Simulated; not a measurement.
# CH₄ClFSSi: a short trajectory

What does CH₄ClFSSi do in its first 100 fs with a Langevin thermostat, with the temperature set to 700 K?

Computed with an electronic-structure code, Gaussian basis. Level: PBE/6-31G* with D4 dispersion.

### 1 The relaxed structure

The geometry comes from an earlier relaxation with PBE0-D4 in a triple-zeta def2 set; it is a stationary point, not always the lowest conformer.

SMILES `CS[SiH](F)Cl`, 9 atoms, charge 0, spin multiplicity 1.

Atoms are counted from 1 here; the program's logs count them from 0.

Bond lengths: C1–S2 1.819 Å, C1–H6 1.089 Å, C1–H7 1.089 Å, C1–H8 1.089 Å, S2–Si3 2.095 Å, Si3–F4 1.592 Å, Si3–Cl5 2.044 Å, Si3–H9 1.473 Å. Angles: S2–C1–H6 106.1°, S2–C1–H7 110.9°, S2–C1–H8 110.7°, H6–C1–H7 109.2°, H6–C1–H8 109.3°, H7–C1–H8 110.4°, C1–S2–Si3 100.5°, S2–Si3–F4 111.7°, S2–Si3–Cl5 112.0°, S2–Si3–H9 108.8°, F4–Si3–Cl5 105.2°, F4–Si3–H9 109.1°, Cl5–Si3–H9 110.1°.

Coordinates:

```tsv
atom	x (Å)	y (Å)	z (Å)
C1	-0.6620	-1.0248	-0.9330
S2	0.7803	-1.1020	0.1729
Si3	0.7410	0.8287	0.9861
F4	-0.5674	1.0717	1.8596
Cl5	0.6918	2.2691	-0.4629
H6	-0.7086	-1.9888	-1.4374
H7	-1.5789	-0.8718	-0.3665
H8	-0.5366	-0.2365	-1.6735
H9	1.9291	1.0081	1.8375
```

### 2 The run

The input, in.yaml:

```yaml
crystal:
  periodic: [false, false, false]
  atoms:
    - {symbol: C, position_ang: [-0.662049, -1.024756, -0.933001]}
    - {symbol: S, position_ang: [0.780273, -1.101973, 0.172852]}
    - {symbol: Si, position_ang: [0.740973, 0.828695, 0.986133]}
    - {symbol: F, position_ang: [-0.567409, 1.071671, 1.859634]}
    - {symbol: Cl, position_ang: [0.691770, 2.269066, -0.462925]}
    - {symbol: H, position_ang: [-0.708620, -1.988791, -1.437376]}
    - {symbol: H, position_ang: [-1.578893, -0.871801, -0.366482]}
    - {symbol: H, position_ang: [-0.536576, -0.236460, -1.673464]}
    - {symbol: H, position_ang: [1.929130, 1.008051, 1.837529]}
basis:
  gaussian: {orbitals: "6-31G*"}
hamiltonian: {xc: {name: PBE}, dispersion: d4}
md: {timestep: 2 fs, n_steps: 50, ensemble: nvt_langevin, temperature: 700, initial_velocities: maxwell_boltzmann, friction: 0.01, seed: 439}
```

Started as:

```bash
> dft run in.yaml --threads 4 --pin off --events-out ev --progress --plain --max-ram 10444MiB
```

Standard output, cut to the lines that bear on the results:

```text
Functional definition: PBE
  name "PBE"
  cite "Perdew, Burke & Ernzerhof, Phys. Rev. Lett. 77, 3865 (1996) doi:10.1103/PhysRevLett.77.3865"
  parent pbe
[...]
1114 factors; their error is unknown
[...]
mean field -35038.94453739 eV, -1287.6574614995 hartree, gradient 1.9e-5 eV, S^2 0.000000; 0 other end points of the search recorded, 0 dependent functions left out
[...]
reference -35038.94457082 eV, -1287.6574627279 hartree; 33, 33 occupied and 62, 62 virtual orbitals, 1114 factors
md step     0: t =     0.00 fs  T =   622.2 K  F+E_penalty+E_count = -35039.20222109 eV  E_kin = 0.723856 eV  (27 SCF iters)
[...]
md step    12: t =    24.00 fs  T =   539.9 K  F+E_penalty+E_count = -35038.94529163 eV  E_kin = 0.628055 eV  (30 SCF iters, 5 dispersion substeps)
[...]
md step    24: t =    48.00 fs  T =   378.2 K  F+E_penalty+E_count = -35038.92588899 eV  E_kin = 0.440022 eV  (31 SCF iters, 5 dispersion substeps)
[...]
md step    36: t =    72.00 fs  T =   311.8 K  F+E_penalty+E_count = -35038.76254158 eV  E_kin = 0.362719 eV  (29 SCF iters, 5 dispersion substeps)
[...]
md step    48: t =    96.00 fs  T =   511.9 K  F+E_penalty+E_count = -35038.87580594 eV  E_kin = 0.595529 eV  (29 SCF iters, 5 dispersion substeps)
[...]
md step    49: t =    98.00 fs  T =   578.8 K  F+E_penalty+E_count = -35038.86800103 eV  E_kin = 0.673394 eV  (31 SCF iters, 5 dispersion substeps)
[...]
md step    50: t =   100.00 fs  T =   642.5 K  F+E_penalty+E_count = -35038.91642848 eV  E_kin = 0.747481 eV  (29 SCF iters, 5 dispersion substeps)
Total energy: -35038.91646236 eV, -1287.6564297611 hartree
Atom 0 at    -0.468257    -1.249027    -1.139999 Å, force     2.273385     0.344798    -0.695405 eV/Å
Atom 1 at     0.927122    -0.939894     0.066580 Å, force    -0.098908     0.479162     0.704001 eV/Å
Atom 2 at     0.749263     1.049007     0.997591 Å, force     0.212978    -2.039324    -1.634112 eV/Å
Atom 3 at    -0.460492     1.174193     2.013823 Å, force    -0.752218     0.099286     0.963737 eV/Å
Atom 4 at     0.440741     2.457049    -0.412496 Å, force    -0.186730     0.849762    -0.705117 eV/Å
Atom 5 at    -0.469950    -2.336712    -1.290258 Å, force    -0.481581    -0.013582     0.298643 eV/Å
Atom 6 at    -1.372536    -0.775548    -0.836889 Å, force    -1.157619     0.102228     0.337841 eV/Å
Atom 7 at    -0.087980    -0.808922    -2.083689 Å, force    -0.458882     0.001073     0.076926 eV/Å
Atom 8 at     2.067905     1.209489     1.565891 Å, force     0.649574     0.176597     0.653485 eV/Å
Dipole moment:    -0.109848    -0.099012    -0.145925 e Å
```

It took 54 s on 4 threads of Arm Neoverse V1, shared host; peak memory 0.44 GiB.

### 3 The trajectory

One row in 4; energies are counted from the first frame:

```tsv
time (fs)	T (K)	potential (meV)	Si3–H9 (Å)
0.0	622	0.0	1.473
8.0	414	253.3	1.464
16.0	496	285.4	1.594
24.0	540	256.9	1.389
32.0	301	468.1	1.617
40.0	341	418.5	1.408
48.0	378	276.3	1.545
56.0	323	415.2	1.497
64.0	328	335.8	1.531
72.0	312	439.7	1.542
80.0	512	293.2	1.461
88.0	419	465.2	1.588
96.0	512	326.4	1.442
```

Positions (Å) and forces (eV/Å) at 100.0 fs:

```xyz
9

C    -0.468   -1.249   -1.140    2.273    0.345   -0.695
S     0.927   -0.940    0.067   -0.099    0.479    0.704
Si    0.749    1.049    0.998    0.213   -2.039   -1.634
F    -0.460    1.174    2.014   -0.752    0.099    0.964
Cl    0.441    2.457   -0.412   -0.187    0.850   -0.705
H    -0.470   -2.337   -1.290   -0.482   -0.014    0.299
H    -1.373   -0.776   -0.837   -1.158    0.102    0.338
H    -0.088   -0.809   -2.084   -0.459    0.001    0.077
H     2.068    1.209    1.566    0.650    0.177    0.653
```

### 4 What came out

```
                         quantity                          value
                           length             50 steps of 2.0 fs
temperature, first and last frame                     622, 643 K
         temperature, second half  mean 375 K, from 199 to 643 K
           swing of the potential                        570 meV
                  range of Si3–H9               1.366 to 1.631 Å
```

In words: From 622 K at the start the temperature swings between 199 and 643 K: with 9 atoms it has no steady value yet; starting near a minimum, about half of the kinetic energy flows into the potential. The first value differs from the one set because the log counts other degrees of freedom than the draw of velocities did. Si3–H9 swings most, by 0.26 Å; no bond breaks. A run of 100 fs gives no averages.
